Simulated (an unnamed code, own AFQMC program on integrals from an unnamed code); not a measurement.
**The silver atom (doublet): quantum Monte Carlo beside coupled cluster, def2-TZVP**

How near does AFQMC come to the top of the ladder for the silver atom (doublet)?

Method: def2-TZVP, frozen cores; program: unnamed code, Gaussian basis, and an in-house AFQMC program on its integrals; all values are calculated.

Plan: PBE (unrestricted); r2SCAN (unrestricted); PBE0 (unrestricted); CCSD(T) on UHF; B3LYP (unrestricted); wB97M-V (unrestricted); B2PLYP (unrestricted); CCSDT(Q) on UHF; Phaseless AFQMC, CISD trial on UHF; Phaseless AFQMC, single-determinant trial on UHF; Free-projection AFQMC, CISD trial on UHF.

### Step 1. The atom

A free atom, in its lowest state of this spin that the program finds. No spin-orbit coupling is included. Elements past krypton take def2 core potentials.

1 atom, charge 0, spin multiplicity 2.

### Step 2. PBE (unrestricted)

The input, in.yaml:

```yaml
crystal:
  periodic: [false, false, false]
  atoms:
    - {symbol: Ag, position_ang: [0.000000, 0.000000, 0.000000]}
basis:
  gaussian: {orbitals: def2-TZVP}
magnetization: {spin_polarized: true, initial_magnetization: 1}
hamiltonian: {xc: {name: PBE}}
output: {orbitals: {seedname: orbitals}}
```

Launch:

```
$ dft run in.yaml --threads 1 --pin off --events-out ev --progress --plain --max-ram 5120MiB --backend cpu
```

The log of the run:

```text
Functional definition: PBE
  name "PBE"
  cite "Perdew, Burke & Ernzerhof, Phys. Rev. Lett. 77, 3865 (1996) doi:10.1103/PhysRevLett.77.3865"
  parent pbe
  parameter kappa = 0.804
  parameter beta = 0.06672455060314922
  exchange = pbe_x(kappa = kappa, mu = beta*pi^2/3)
  correlation = pbe_c(beta = beta)
344 factors; their error is unknown
mean field evaluation 1: about -3998.2365 eV, gradient 2.2e1 eV
mean field evaluation 2: about -3994.4968 eV, gradient 4.5e1 eV
mean field evaluation 4: about -3999.6229 eV, gradient 3.2e-2 eV
mean field evaluation 8: about -3999.6223 eV, gradient 6.8e-4 eV
mean field -3999.62233060 eV, -146.9834096081 hartree, gradient 7.1e-6 eV, S^2 0.751241; 0 other end points of the search recorded, 0 dependent functions left out
reference -3999.62236691 eV, -146.9834109427 hartree; 10, 9 occupied and 30, 31 virtual orbitals, 344 factors
Total energy: -3999.62236691 eV, -146.9834109427 hartree
```

Wall time 0.51 s (1 thread of AMD EPYC 7R13 (Zen 3), shared host); peak memory 1.6 GiB.

From the report: ⟨S²⟩ of the determinant 0.751 (pure doublet: 0.75).

### Step 3. r2SCAN (unrestricted)

Edit in.yaml of step 2 so:

```diff
@@ -7,3 +7,2 @@
 magnetization: {spin_polarized: true, initial_magnetization: 1}
-hamiltonian: {xc: {name: PBE}}
-output: {orbitals: {seedname: orbitals}}
+hamiltonian: {xc: {name: r2SCAN}}
```

The command is unchanged.

The log of the run:

```text
Functional definition: r2SCAN
  name "r2SCAN"
  cite "Furness, Kaplan, Ning, Perdew & Sun, J. Phys. Chem. Lett. 11, 8208 (2020) doi:10.1021/acs.jpclett.0c02405"
  cite "Furness, Kaplan, Ning, Perdew & Sun, J. Phys. Chem. Lett. 11, 9248 (2020) doi:10.1021/acs.jpclett.0c03077"
  parent r2scan
  parameter k0 = 0.174
  parameter k1 = 0.065
  parameter a1 = 4.9479
  exchange = r2scan_x(k0 = k0, k1 = k1, a1 = a1)
  correlation = r2scan_c
344 factors; their error is unknown
mean field evaluation 1: about -3998.9491 eV, gradient 2.4e1 eV
mean field evaluation 2: about -3995.8336 eV, gradient 4.3e1 eV
mean field evaluation 4: about -4000.5242 eV, gradient 1.2e-1 eV
mean field evaluation 8: about -4000.5260 eV, gradient 2.2e-3 eV
mean field -4000.52597371 eV, -147.0166178799 hartree, gradient 8.9e-5 eV, S^2 0.752641; 0 other end points of the search recorded, 0 dependent functions left out
reference -4000.52599288 eV, -147.0166185843 hartree; 10, 9 occupied and 30, 31 virtual orbitals, 344 factors
Total energy: -4000.52599288 eV, -147.0166185843 hartree
```

Run time: 1.1 s. Hardware: 1 thread of AMD EPYC 7R13 (Zen 3), shared host; peak memory 1.6 GiB.

From the report: ⟨S²⟩ of the determinant 0.753 (pure doublet: 0.75).

### Step 4. PBE0 (unrestricted)

Edit in.yaml of step 3 so:

```diff
@@ -7,2 +7,3 @@
 magnetization: {spin_polarized: true, initial_magnetization: 1}
-hamiltonian: {xc: {name: r2SCAN}}
+hamiltonian: {xc: {name: PBE0}}
+output: {orbitals: {seedname: orbitals}}
```

Same command.

The log of the run:

```text
Functional definition: PBE0
  name "PBE0"
  cite "Adamo & Barone, J. Chem. Phys. 110, 6158 (1999) doi:10.1063/1.478522"
  cite "Perdew, Burke & Ernzerhof, Phys. Rev. Lett. 77, 3865 (1996) doi:10.1103/PhysRevLett.77.3865"
  parent pbe
  parameter a = 0.25
  parameter kappa = 0.804
  parameter beta = 0.06672455060314922
  exchange = (1 - a)*pbe_x(kappa = kappa, mu = beta*pi^2/3) + a*exact_x
  correlation = pbe_c(beta = beta)
266 factors; integrals over basis functions are off by at most 2.7e-4 eV
mean field evaluation 1: about -3997.6770 eV, gradient 2.3e1 eV
mean field evaluation 2: about -3996.0049 eV, gradient 3.6e1 eV
mean field evaluation 4: about -3999.1547 eV, gradient 7.9e-1 eV
mean field evaluation 8: about -3999.1622 eV, gradient 1.9e-2 eV
mean field -3999.16220551 eV, -146.9665003230 hartree, gradient 8.4e-5 eV, S^2 0.751251; 0 other end points of the search recorded, 0 dependent functions left out
reference -3999.16223231 eV, -146.9665013080 hartree; 10, 9 occupied and 30, 31 virtual orbitals, 266 factors
Total energy: -3999.16223231 eV, -146.9665013080 hartree
```

Wall time 0.64 s (1 thread of AMD EPYC 7R13 (Zen 3), shared host); peak memory 1.6 GiB.

From the report: ⟨S²⟩ of the determinant 0.751 (pure doublet: 0.75).

### Step 5. CCSD(T) on UHF

Edit in.yaml of step 4 so:

```diff
@@ -7,3 +7,2 @@
 magnetization: {spin_polarized: true, initial_magnetization: 1}
-hamiltonian: {xc: {name: PBE0}}
-output: {orbitals: {seedname: orbitals}}
+correlation: {method: ccsd_t, electrons: outside_noble_gas, hamiltonian_folder: ham}
```

Launch:

```
$ dft run in.yaml --threads 1 --pin off --events-out ev --progress --plain --max-ram 15360MiB --backend cuda --devices 0, --max-vram 18GiB
```

The log of the run (excerpt; [...] marks lines left out):

```text
Functional definition: HF
  name "HF"
  cite "Fock, Z. Phys. 61, 126 (1930) doi:10.1007/BF01340294"
  parent pbe
[...]
266 factors; integrals over basis functions are off by at most 2.7e-4 eV
[...]
mean field -3976.04499013 eV, -146.1169583273 hartree, gradient 3.7e-6 eV, S^2 0.751749; 4 other end points of the search recorded, 0 dependent functions left out
determinant -3976.04499013 eV, -146.1169583273 hartree, with singles and doubles -3983.44445350 eV, -146.3888835904 hartree
determinant -3972.89300147 eV, -146.0011248805 hartree, with singles and doubles -3979.93774141 eV, -146.2600142982 hartree
determinant -3972.27684554 eV, -145.9784815678 hartree, with singles and doubles -3979.61651161 eV, -146.2482093208 hartree
4 core orbitals not correlated: weight in the atoms' cores, before any rotation towards them, 1.000 or more for the frozen orbitals, at most 0.000 for the correlated occupied ones
reference -3976.04499013 eV, -146.1169583273 hartree; 6, 5 occupied and 30, 31 virtual orbitals, 266 factors
second order -7.74329813 eV of doubles, -0.00000000 eV of singles
cycle   1  -7.39949115 eV  change   -2.8e-5 eV  update   4.9e-5
[...]
cycle   3  -7.39949751 eV  change    2.5e-6 eV  update   4.3e-6
perturbative correction -0.13352414 eV, -0.0049069218 hartree
Total energy: -3983.57801178 eV, -146.3937917669 hartree
```

Run time: 2.5 s. Hardware: 1 × NVIDIA H100 80GB HBM3 with 1 thread of AMD EPYC 7R13 (Zen 3), shared host; peak host memory 1.6 GiB.

From the report: ⟨S²⟩ of the determinant 0.752 (pure doublet: 0.75); correlation -7.5330 eV; T1 0.013; largest double amplitude 0.02.

This run also writes the integrals to the folder ham.

### Step 6. B3LYP (unrestricted)

Edit in.yaml of step 5 so:

```diff
@@ -7,2 +7,2 @@
 magnetization: {spin_polarized: true, initial_magnetization: 1}
-correlation: {method: ccsd_t, electrons: outside_noble_gas, hamiltonian_folder: ham}
+hamiltonian: {xc: {name: B3LYP}}
```

Launch:

```
$ dft run in.yaml --threads 1 --pin off --events-out ev --progress --plain --max-ram 5120MiB --backend cpu
```

The log of the run:

```text
Functional definition: B3LYP
  name "B3LYP"
  cite "Stephens, Devlin, Chabalowski & Frisch, J. Phys. Chem. 98, 11623 (1994) doi:10.1021/j100096a001"
  cite "Becke, Phys. Rev. A 38, 3098 (1988) doi:10.1103/PhysRevA.38.3098"
  cite "Lee, Yang & Parr, Phys. Rev. B 37, 785 (1988) doi:10.1103/PhysRevB.37.785"
  cite "Vosko, Wilk & Nusair, Can. J. Phys. 58, 1200 (1980) doi:10.1139/p80-159"
  parameter a0 = 0.2
  parameter ax = 0.72
  parameter ac = 0.81
  exchange = (1 - a0 - ax)*slater_x + ax*b88_x + a0*exact_x
  correlation = (1 - ac)*vwn_rpa_c + ac*lyp_c
349 factors; their error is unknown
mean field evaluation 1: about -3999.3739 eV, gradient 2.2e1 eV
mean field evaluation 2: about -3997.1489 eV, gradient 3.9e1 eV
mean field evaluation 4: about -4000.8420 eV, gradient 5.3e-2 eV
mean field evaluation 8: about -4000.8630 eV, gradient 7.4e-4 eV
mean field -4000.86295858 eV, -147.0290018454 hartree, gradient 4.5e-5 eV, S^2 0.750621; 0 other end points of the search recorded, 0 dependent functions left out
reference -4000.86311656 eV, -147.0290076511 hartree; 10, 9 occupied and 30, 31 virtual orbitals, 349 factors
Total energy: -4000.86311656 eV, -147.0290076511 hartree
```

It took 0.6 s on 1 thread of AMD EPYC 7R13 (Zen 3), shared host; peak memory 1.6 GiB.

From the report: ⟨S²⟩ of the determinant 0.751 (pure doublet: 0.75).

### Step 7. wB97M-V (unrestricted)

Edit in.yaml of step 6 so:

```diff
@@ -7,2 +7,3 @@
 magnetization: {spin_polarized: true, initial_magnetization: 1}
-hamiltonian: {xc: {name: B3LYP}}
+hamiltonian: {xc: {name: wB97M-V}}
+output: {orbitals: {seedname: orbitals}}
```

The command is unchanged.

The log of the run (excerpt; [...] marks lines left out):

```text
Functional definition: wB97M-V
  name "wB97M-V"
  cite "Mardirossian & Head-Gordon, J. Chem. Phys. 144, 214110 (2016) doi:10.1063/1.4952647"
  cite "Becke, J. Chem. Phys. 107, 8554 (1997) doi:10.1063/1.475007"
  cite "Vydrov & Van Voorhis, J. Chem. Phys. 133, 244103 (2010) doi:10.1063/1.3521275"
  # Of w^i u^j: cxij and so on, Table III.
[...]
  gx(w, u) = 1 - cx + cx01*u + cx10*w
  gss(w, u) = css00 + css04*u^4 + css10*w + css20*w^2 + css43*w^4*u^3
  gos(w, u) = cos00 + cos10*w + (cos20 + cos21*u)*w^2 + (cos60 + cos61*u)*w^6
[...]
      + integral(e_c_pw_mod_opposite_spin*gos(b97_w_opposite, b97_u_opposite)) + vv10(b, c)
344 factors; their error is unknown
69 factors; integrals over basis functions are off by at most 2.3e-5 eV
[...]
mean field -3997.31922788 eV, -146.8987721445 hartree, gradient 5.8e-5 eV, S^2 0.750136; 0 other end points of the search recorded, 0 dependent functions left out
reference -3997.31925954 eV, -146.8987733078 hartree; 10, 9 occupied and 30, 31 virtual orbitals, 344 factors
Total energy: -3997.31925954 eV, -146.8987733078 hartree
```

Wall time 1.8 s (1 thread of AMD EPYC 7R13 (Zen 3), shared host); peak memory 1.6 GiB.

From the report: ⟨S²⟩ of the determinant 0.750 (pure doublet: 0.75).

### Step 8. B2PLYP (unrestricted)

Edit in.yaml of step 7 so:

```diff
@@ -7,3 +7,3 @@
 magnetization: {spin_polarized: true, initial_magnetization: 1}
-hamiltonian: {xc: {name: wB97M-V}}
-output: {orbitals: {seedname: orbitals}}
+hamiltonian: {xc: {name: B2PLYP}}
+correlation: {electrons: outside_noble_gas}
```

The command is unchanged.

The log of the run (excerpt; [...] marks lines left out):

```text
Functional definition: B2PLYP
  name "B2PLYP"
  cite "Grimme, J. Chem. Phys. 124, 034108 (2006) doi:10.1063/1.2148954"
  cite "Becke, Phys. Rev. A 38, 3098 (1988) doi:10.1103/PhysRevA.38.3098"
  cite "Lee, Yang & Parr, Phys. Rev. B 37, 785 (1988) doi:10.1103/PhysRevB.37.785"
[...]
266 factors; integrals over basis functions are off by at most 2.7e-4 eV
[...]
mean field -3991.48953523 eV, -146.6845348907 hartree, gradient 5.5e-6 eV, S^2 0.750805; 0 other end points of the search recorded, 0 dependent functions left out
4 core orbitals not correlated: weight in the atoms' cores, before any rotation towards them, 1.000 or more for the frozen orbitals, at most 0.000 for the correlated occupied ones
reference -3991.48963063 eV, -146.6845383968 hartree; 6, 5 occupied and 30, 31 virtual orbitals, 266 factors
second order -9.00568087 eV of doubles, -0.00000000 eV of singles
Total energy: -3993.92116447 eV, -146.7738956171 hartree
```

Wall time 0.79 s (1 thread of AMD EPYC 7R13 (Zen 3), shared host); peak memory 1.6 GiB.

From the report: ⟨S²⟩ of the determinant 0.751 (pure doublet: 0.75).

[end of part 1 of 2]
